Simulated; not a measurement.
# CsPbI2Br: energies, forces and stress near the listed structure

Aim: see how energy, forces, stress and gap of CsPbI2Br answer to further strains and shifts, distortions that keep the symmetry. Nothing is relaxed unless a step says so.

Method: DFT PBE, scalar-relativistic, plane waves, PAW.

2 further runs of the same task are left out: 1 that didn't finish, 1 set aside as unsound or not needed.

## (1) The starting structure

The structure is tetragonal, space group P4/mmm (No. 123). Conventional cell: a = 6.375 Å, b = 6.375 Å, c = 5.962 Å, α = 90.00°, β = 90.00°, γ = 90.00°. Cs (site symmetry 4/mmm) is surrounded by 8 I at 4.36 Å. Pb (site symmetry 4/mmm) has 2 Br at 2.98 Å and 4 I at 3.19 Å as nearest neighbours. Around I (site symmetry mmm) lie 2 Pb at 3.19 Å and 4 Cs at 4.36 Å. Around Br (site symmetry 4/mmm) lie 2 Pb at 2.98 Å.

Structure file:

```
CELL_PARAMETERS angstrom
6.37530 0.00000 0.00000
0.00000 6.37530 0.00000
0.00000 0.00000 5.96222
ATOMIC_POSITIONS crystal
Cs 0.50000 0.50000 0.50000
Pb 0.00000 0.00000 0.00000
I 0.00000 0.50000 0.00000
I 0.50000 0.00000 0.00000
Br 0.00000 0.00000 0.50000
```

The structure comes from the Materials Project (structure only).

## (2) A distortion of lower symmetry

What differs from the listed cell: strain xx, yy, zz, yz, xz, xy = +0.8, +0.8, -2.2, +0.0, +0.0, +0.0 %; atoms moved by 0.25 Å root mean square, at most 0.40 Å.

The input, input.yaml:

```yaml
crystal:
  lattice:
    - [6.4238757555, 0.0, 0.0]
    - [0.0, 6.4238757555, 0.0]
    - [0.0, 0.0, 5.8287855164]
  atoms:
    - { symbol: Cs, position: [0.5, 0.5, 0.5] }
    - { symbol: Pb, position: [0.0, 0.0, 0.0] }
    - { symbol: I, position: [0.0, 0.5, -0.0662982425] }
    - { symbol: I, position: [0.5, 0.0, 0.0662982425] }
    - { symbol: Br, position: [0.0, 0.0, 0.5] }
basis:
  ecutwfc: 420
kpoints:
  mp_grid: { grid: [4, 4, 6] }
hamiltonian:
  xc: pbe
scf:
  occupations: { method: gaussian, width: 0.02 }
output:
  forces: true
  stress: true
  eigenvalues: true
  populations: true
```

On the command line:

```bash
dft run input.yaml --threads 1 --pin off --max-ram 1331MiB --backend cpu --events-out ev --progress --plain --runs-dir out
```

Standard output (excerpt; [...] marks lines left out):

```text
Warning: RAYON_NUM_THREADS=1 ignored (pool sized by the plan → 1); use --threads N
[...]
Pseudopotentials: kind: paw
Pseudopotential: Cs, paw, valence charge 9, recommended cutoff 420 eV (normal), Cs.paw
Pseudopotential: Pb, paw, valence charge 14, recommended cutoff 420 eV (normal), Pb.paw
Pseudopotential: I, paw, valence charge 17, recommended cutoff 420 eV (normal), I.paw
Pseudopotential: Br, paw, valence charge 7, recommended cutoff 420 eV (normal), Br.paw
Functional definition: PBE
[...]
Crystal: 5 atoms, lattice volume = 240.532 Å³
Basis set: ecut = 420 eV, 4679 PW (Γ), exchange–correlation on 90×90×80 points (8 copies of the dense FFT grid, shifted against one another)
Bands: 39, of which v1, the nominal top of the filled ones, is band 32 counted from 1 (31 counted from 0)
Symmetry: 8 space group operations
Space group: P-4m2 (ITA 115), of the structure as read, at distance tolerance 6.2e-5 Å
k-points: 24 of 96 (time reversal used)
[...]
SCF iter   1: F=—  HF=-35391.676264 eV  |F-HF|=—  |Δ(HF+E_count)|=         —  Δρ=7.17e-4  dr2=3.37e-3  ethr=1.77e-3  ⟨swp⟩=10.3  Hψ=4869  notcnv=0  defer=2
[...]
SCF iter   6: F=-35391.674900 eV  HF=-35391.674900 eV  |F-HF|=3.02e-8  |Δ(HF+E_count)|=   7.62e-7  Δρ=3.40e-6  dr2=3.19e-8  ethr=1.56e-10  ⟨swp⟩=12.2  Hψ=5233  notcnv=0
[...]
SCF converged after 6 iterations
Free energy (F): -35391.674900 eV
[...]
E sigma→0 (E₀):  -35391.674900 eV
Fermi energy:    4.402809 eV
[...]
--- Forces (eV/Å), atoms counted from 1 ---
  atom   1  Cs     0.00000000    -0.00000000    -0.00000000
  atom   2  Pb    -0.00000000     0.00000000     0.00000000
  atom   3  I      0.00000000     0.00000000     0.08776367
  atom   4  I      0.00000000     0.00000000    -0.08776367
  atom   5  Br     0.00000000    -0.00000000     0.00000000
[...]
--- Stress (GPa, compression-positive) ---
        0.082614       0.000000      -0.000000
        0.000000       0.082614      -0.000000
       -0.000000      -0.000000       1.308093
  P = ⅓ Tr σ = 0.4911 GPa (4.911 kbar)
--- Band table (eV; the first three rows and the last of 24) ---
[...]
--- Löwdin populations: 5 sites ---
  site symbol       q [e]
     0     Cs      8.2480
     1     Pb     13.5269
     2      I     17.3617
     3      I     17.3617
     4     Br      7.3692
  spilling = 0.002068 (of n_electrons = 64.000000)
```

It took 43 s on 1 thread of an Arm CPU, shared host; peak memory 0.51 GiB.

By site:

| atom | Löwdin electrons |
| --- | --- |
| Cs1 | 8.25 |
| Pb2 | 13.53 |
| I3 | 17.36 |
| I4 | 17.36 |
| Br5 | 7.37 |

Sizes of the forces (eV/Å): Cs1 0.00, Pb2 0.00, I3 0.09, I4 0.09, Br5 0.00.

## (3) A change within the space group

The change: strain xx, yy, zz, yz, xz, xy = +3.2, +3.2, +1.7, +0.0, +0.0, +0.0 %.

The input, input.yaml:

```yaml
crystal:
  lattice:
    - [6.5790504602, 0.0, 0.0]
    - [0.0, 6.5790504602, 0.0]
    - [0.0, 0.0, 6.0633392512]
  atoms:
    - { symbol: Cs, position: [0.5, 0.5, 0.5] }
    - { symbol: Pb, position: [0.0, 0.0, 0.0] }
    - { symbol: I, position: [0.0, 0.5, 0.0] }
    - { symbol: I, position: [0.5, 0.0, 0.0] }
    - { symbol: Br, position: [0.0, 0.0, 0.5] }
basis:
  ecutwfc: 420
kpoints:
  mp_grid: { grid: [4, 4, 6] }
hamiltonian:
  xc: pbe
scf:
  occupations: { method: gaussian, width: 0.02 }
output:
  forces: true
  stress: true
  eigenvalues: true
```

On the command line:

```bash
dft run input.yaml --threads 1 --pin off --max-ram 1331MiB --backend cpu --events-out ev --progress --plain --runs-dir out
```

Standard output (excerpt; [...] marks lines left out):

```text
Warning: RAYON_NUM_THREADS=1 ignored (pool sized by the plan → 1); use --threads N
[...]
[... 6 set-up lines as earlier in the session ...]
[...]
Crystal: 5 atoms, lattice volume = 262.445 Å³
Basis set: ecut = 420 eV, 5121 PW (Γ), exchange–correlation on 90×90×90 points (8 copies of the dense FFT grid, shifted against one another)
Bands: 39, of which v1, the nominal top of the filled ones, is band 32 counted from 1 (31 counted from 0)
Symmetry: 16 space group operations
Space group: P4/mmm (ITA 123), of the structure as read, at distance tolerance 6.4e-5 Å
k-points: 24 of 96
[...]
SCF iter   1: F=—  HF=-35391.680758 eV  |F-HF|=—  |Δ(HF+E_count)|=         —  Δρ=6.05e-4  dr2=2.15e-3  ethr=1.77e-3  ⟨swp⟩=9.9  Hψ=4714  notcnv=0
[...]
SCF iter   6: F=-35391.679211 eV  HF=-35391.679211 eV  |F-HF|=4.23e-9  |Δ(HF+E_count)|=   5.57e-7  Δρ=3.94e-6  dr2=4.19e-8  ethr=1.56e-10  ⟨swp⟩=11.0  Hψ=4665  notcnv=0
[...]
SCF converged after 6 iterations
Free energy (F): -35391.679211 eV
[...]
E sigma→0 (E₀):  -35391.679211 eV
Fermi energy:    3.474003 eV
[...]
--- Forces (eV/Å), atoms counted from 1 ---
  atom   1  Cs    -0.00000000     0.00000000     0.00000000
  atom   2  Pb     0.00000000     0.00000000     0.00000000
  atom   3  I     -0.00000000     0.00000000     0.00000000
  atom   4  I      0.00000000     0.00000000     0.00000000
  atom   5  Br     0.00000000     0.00000000     0.00000000
[...]
--- Stress (GPa, compression-positive) ---
       -0.870074       0.000000       0.000000
        0.000000      -0.870074       0.000000
        0.000000       0.000000      -0.740013
  P = ⅓ Tr σ = -0.8267 GPa (-8.267 kbar)
--- Band table (eV; the first three rows and the last of 24) ---
[...]
```

It took 29 s on 1 thread of an Arm CPU, shared host; peak memory 0.57 GiB.

## (4) Changing settings: basis.precision f64, eigensolver.kind davidson

input.yaml, as its differences from that of step 3:

```diff
@@ -13,2 +13,3 @@
   ecutwfc: 420
+  precision: f64
 kpoints:
@@ -19,5 +20,6 @@
   occupations: { method: gaussian, width: 0.02 }
+  eigensolver: { kind: davidson }
 output:
   forces: true
+  eigenvalues: true
   stress: true
-  eigenvalues: true
```

On the command line:

```bash
dft run input.yaml --threads 1 --pin off --max-ram 1331MiB --backend cpu --events-out ev --progress --plain --runs-dir out
```

Standard output:

```text
Warning: RAYON_NUM_THREADS=1 ignored (pool sized by the plan → 1); use --threads N
Engine: dft, aarch64-unknown-linux-gnu
[... 6 set-up lines as earlier in the session ...]
  parameter kappa = 0.804
  parameter beta = 0.06672455060314922
  exchange = pbe_x(kappa = kappa, mu = beta*pi^2/3)
  correlation = pbe_c(beta = beta)
Crystal: 5 atoms, lattice volume = 262.445 Å³
Basis set: ecut = 420 eV, 5121 PW (Γ), exchange–correlation on 90×90×90 points (8 copies of the dense FFT grid, shifted against one another)
Bands: 39, of which v1, the nominal top of the filled ones, is band 32 counted from 1 (31 counted from 0)
[... 2 set-up lines as earlier in the session ...]
k-points: 24 of 96
Non-local potential: Cs, projectors of the file, l = 0: 3, l = 1: 2, l = 2: 2, l = 3: 2
Non-local potential: Pb, projectors of the file, l = 0: 2, l = 1: 2, l = 2: 2, l = 3: 2
Non-local potential: I, projectors of the file, l = 0: 2, l = 1: 2, l = 2: 2, l = 3: 2
Non-local potential: Br, projectors of the file, l = 0: 2, l = 1: 2, l = 2: 2
PAW form: soft (Blöchl's): semilocal exchange-correlation on the pseudo side does not see the compensation charge
PAW one-centre angular grid: Cs, 194 points (default); XC on 64 Gauss nodes
PAW one-centre angular grid: Pb, 590 points (default); XC on 64 Gauss nodes
PAW one-centre angular grid: I, 590 points (default); XC on 64 Gauss nodes
PAW one-centre angular grid: Br, 110 points (default); XC on 64 Gauss nodes
Initial density: superposition of atomic densities (neutral atoms: chi_scale 0, normalization atom), corrected by the library's trained network
Initial wavefunctions: pseudopotential atomic-orbital guess
Functional: x = pbe(κ = 0.804, μ = 0.2195149727645171), c = pbe(β = 0.06672455060314922)
SCF iter   1: F=—  HF=-35391.676595 eV  |F-HF|=—  |Δ(HF+E_count)|=         —  Δρ=5.84e-4  dr2=2.29e-3  ethr=1.77e-3  ⟨swp⟩=16.8  Hψ=4287  notcnv=9
preconditioner: auto → Resta (q_TF=auto, 2.156 Å⁻¹)  ε∞=2.8  [insulator: Δε(μ)=1.661 eV  Ē_g=9.579 eV  σ=0.020 eV  W_gap=1.00  n_scr=40 (ndim 8)  ℏωp=13.0 eV  f_vac=0.182  D(μ)=0.00/eV (n_scr^D=0)  ε∞_Penn≈2.8]
SCF iter   2: F=—  HF=-35391.678932 eV  |F-HF|=—  |Δ(HF+E_count)|=   2.34e-3  Δρ=2.87e-4  dr2=4.51e-4  ethr=3.57e-6  ⟨swp⟩=6.2  Hψ=3548  notcnv=0  defer=69
SCF iter   3: F=—  HF=-35391.679149 eV  |F-HF|=—  |Δ(HF+E_count)|=   2.17e-4  Δρ=9.90e-5  dr2=6.37e-5  ethr=7.05e-7  ⟨swp⟩=4.1  Hψ=2100  notcnv=0  defer=34
automatic band count: iteration 3 solves 38 bands in place of 39: the levels show a gap, and the empty bands left out lie too high to hold charge; the band table lists the bands solved (type scf.n_extra_bands for more)
iter 4 solved again at ethr=5.04e-9 eV; its pass at ethr=9.96e-8 eV (dr2=3.23e-6 eV) is discarded
SCF iter   4: F=—  HF=-35391.679208 eV  |F-HF|=—  |Δ(HF+E_count)|=   5.84e-5  Δρ=2.99e-5  dr2=3.34e-6  ethr=5.04e-9  ⟨swp⟩=4.5  Hψ=4509  notcnv=0  defer=9
SCF iter   5: F=—  HF=-35391.679210 eV  |F-HF|=—  |Δ(HF+E_count)|=   2.36e-6  Δρ=8.18e-6  dr2=3.09e-7  ethr=5.04e-9  ⟨swp⟩=3.5  Hψ=2036  notcnv=0  defer=7
SCF iter   6: F=-35391.679211 eV  HF=-35391.679211 eV  |F-HF|=1.43e-8  |Δ(HF+E_count)|=   3.87e-7  Δρ=2.13e-6  dr2=1.81e-8  ethr=4.83e-10  ⟨swp⟩=4.0  Hψ=2197  notcnv=0  defer=5
SCF 1 converged in 6 iterations: F = -35391.679211 eV  dr2 = 1.81e-8
  Residual-converged pass: ⟨swp⟩=4.0  Hψ=2564  notcnv=0  max |occ|·‖R‖ = 6.2e-6 eV (tolerance 6.7e-6 eV)  dr2=1.81e-8  dr2_onsite=2.45e-9  max |Δocc| = 0.0e0
SCF converged after 6 iterations
Free energy (F): -35391.679211 eV
Harris-Foulkes:  -35391.679211 eV  (|F-HF|=1.43e-8)
Internal energy: -35391.679211 eV  (E = F + TS)
E sigma→0 (E₀):  -35391.679211 eV
Fermi energy:    3.473975 eV
--- Per-component energies (eV) ---
  E_band       = -1071.668785
  E_kinetic    = 935.863728
  E_local      = -7270.290131  (includes V_loc(G=0)·N_el)
  E_nonlocal   = 268.972575
  E_hartree    = 3403.856414
  E_xc         = -914.277955
  E_vxc        = -617.294599  (∫ρ·V_xc dr)
  E_paw        = -27349.350111  (= ΣΔE_a)
  E_vpaw       = -1196.632630  (= ΣTr[D̂ρ^β])
  E_aug_tail   = 0.000033  (compensation charges beyond the density's cutoff)
  E_ewald      = -4466.453763
  E_smearing   = -0.000000  (= −TS)
  E_closure    = 0.000000  (closes the sum)
  Σ components = -35391.679211   (vs F -35391.679211, Δ=0.00e0)
--- Forces (eV/Å), atoms counted from 1 ---
  atom   1  Cs     0.00000000     0.00000000     0.00000000
  atom   2  Pb    -0.00000000    -0.00000000     0.00000000
  atom   3  I     -0.00000000     0.00000000     0.00000000
  atom   4  I      0.00000000    -0.00000000     0.00000000
  atom   5  Br     0.00000000     0.00000000     0.00000000
  max |Σ_I F_I| component: 2.52e-29 eV/Å
--- Stress (GPa, compression-positive) ---
       -0.870109       0.000000       0.000000
        0.000000      -0.870109       0.000000
        0.000000       0.000000      -0.740017
  P = ⅓ Tr σ = -0.8267 GPa (-8.267 kbar)
--- Band table (eV; the first three rows and the last of 24) ---
  k-point 0: bands = ["-41.0759", "-41.0759", "-41.0457", "-41.0455", "-41.0402", "-41.0402", "-40.9537", "-40.9537", "-40.9531", "-40.9530", "-18.4963", "-13.8980", "-13.8898", "-13.8604", "-13.8400", "-13.8400", "-10.8399", "-8.7770", "-8.4464", "-5.2710", "-5.2690", "-5.2690", "-4.1208", "-0.5924", "-0.2674", "-0.2674", "1.4709", "1.4709", "1.7191", "1.7462", "1.7462", "1.7546", "6.0538", "7.0755", "7.4567", "7.6349", "7.8493", "7.8493"]
  k-point 1: bands = ["-41.0759", "-41.0759", "-41.0457", "-41.0455", "-41.0402", "-41.0402", "-40.9537", "-40.9537", "-40.9531", "-40.9530", "-18.4962", "-13.8899", "-13.8898", "-13.8604", "-13.8402", "-13.8402", "-10.8423", "-8.7915", "-8.4455", "-5.2707", "-5.2675", "-5.2675", "-4.2775", "-0.2326", "-0.2326", "-0.1725", "1.4134", "1.4134", "1.6535", "1.7095", "1.7301", "1.7301", "6.3221", "7.2261", "7.6002", "7.6929", "7.7313", "7.7457"]
  k-point 2: bands = ["-41.0759", "-41.0759", "-41.0457", "-41.0455", "-41.0402", "-41.0402", "-40.9537", "-40.9537", "-40.9531", "-40.9530", "-18.4960", "-13.8897", "-13.8737", "-13.8604", "-13.8404", "-13.8404", "-10.8473", "-8.8210", "-8.4435", "-5.2709", "-5.2646", "-5.2646", "-4.5311", "-0.1557", "-0.1557", "0.7144", "1.2908", "1.2908", "1.5796", "1.6237", "1.6995", "1.6995", "6.0978", "7.0283", "7.6271", "7.6271", "7.6804", "8.0169"]
  k-point 23: bands = ["-41.0759", "-41.0759", "-41.0456", "-41.0456", "-41.0402", "-41.0402", "-40.9537", "-40.9536", "-40.9530", "-40.9530", "-18.4956", "-13.8808", "-13.8625", "-13.8609", "-13.8408", "-13.8408", "-10.8488", "-8.6015", "-8.6015", "-5.3987", "-5.2965", "-5.2755", "-5.2755", "0.8590", "0.8590", "1.0098", "1.2679", "1.5732", "1.9814", "1.9814", "2.1042", "2.6440", "4.3041", "4.3041", "4.5590", "7.1090", "7.9659", "7.9659"]
```

Wall time 45 s (1 thread of an Arm CPU, shared host); peak memory 0.56 GiB.

| run | ending | energy change | pressure (GPa) | gap (eV) | force (eV/Å) | cycles | time |
| --- | --- | --- | --- | --- | --- | --- | --- |
| step 3 | converged | 0 | -0.8 | 1.66 | 0.00 | 6 | 29 s |
| variant | converged | 0.0 meV/atom | -0.8 | 1.66 | 0.00 | 6 | 45 s |

Energy and cycle count are those of the reference, so the change (arithmetic precision and solver) left the result and the number of cycles as they were. Cost: 45 s against 29 s.

(Continued in part 2 of 2.)
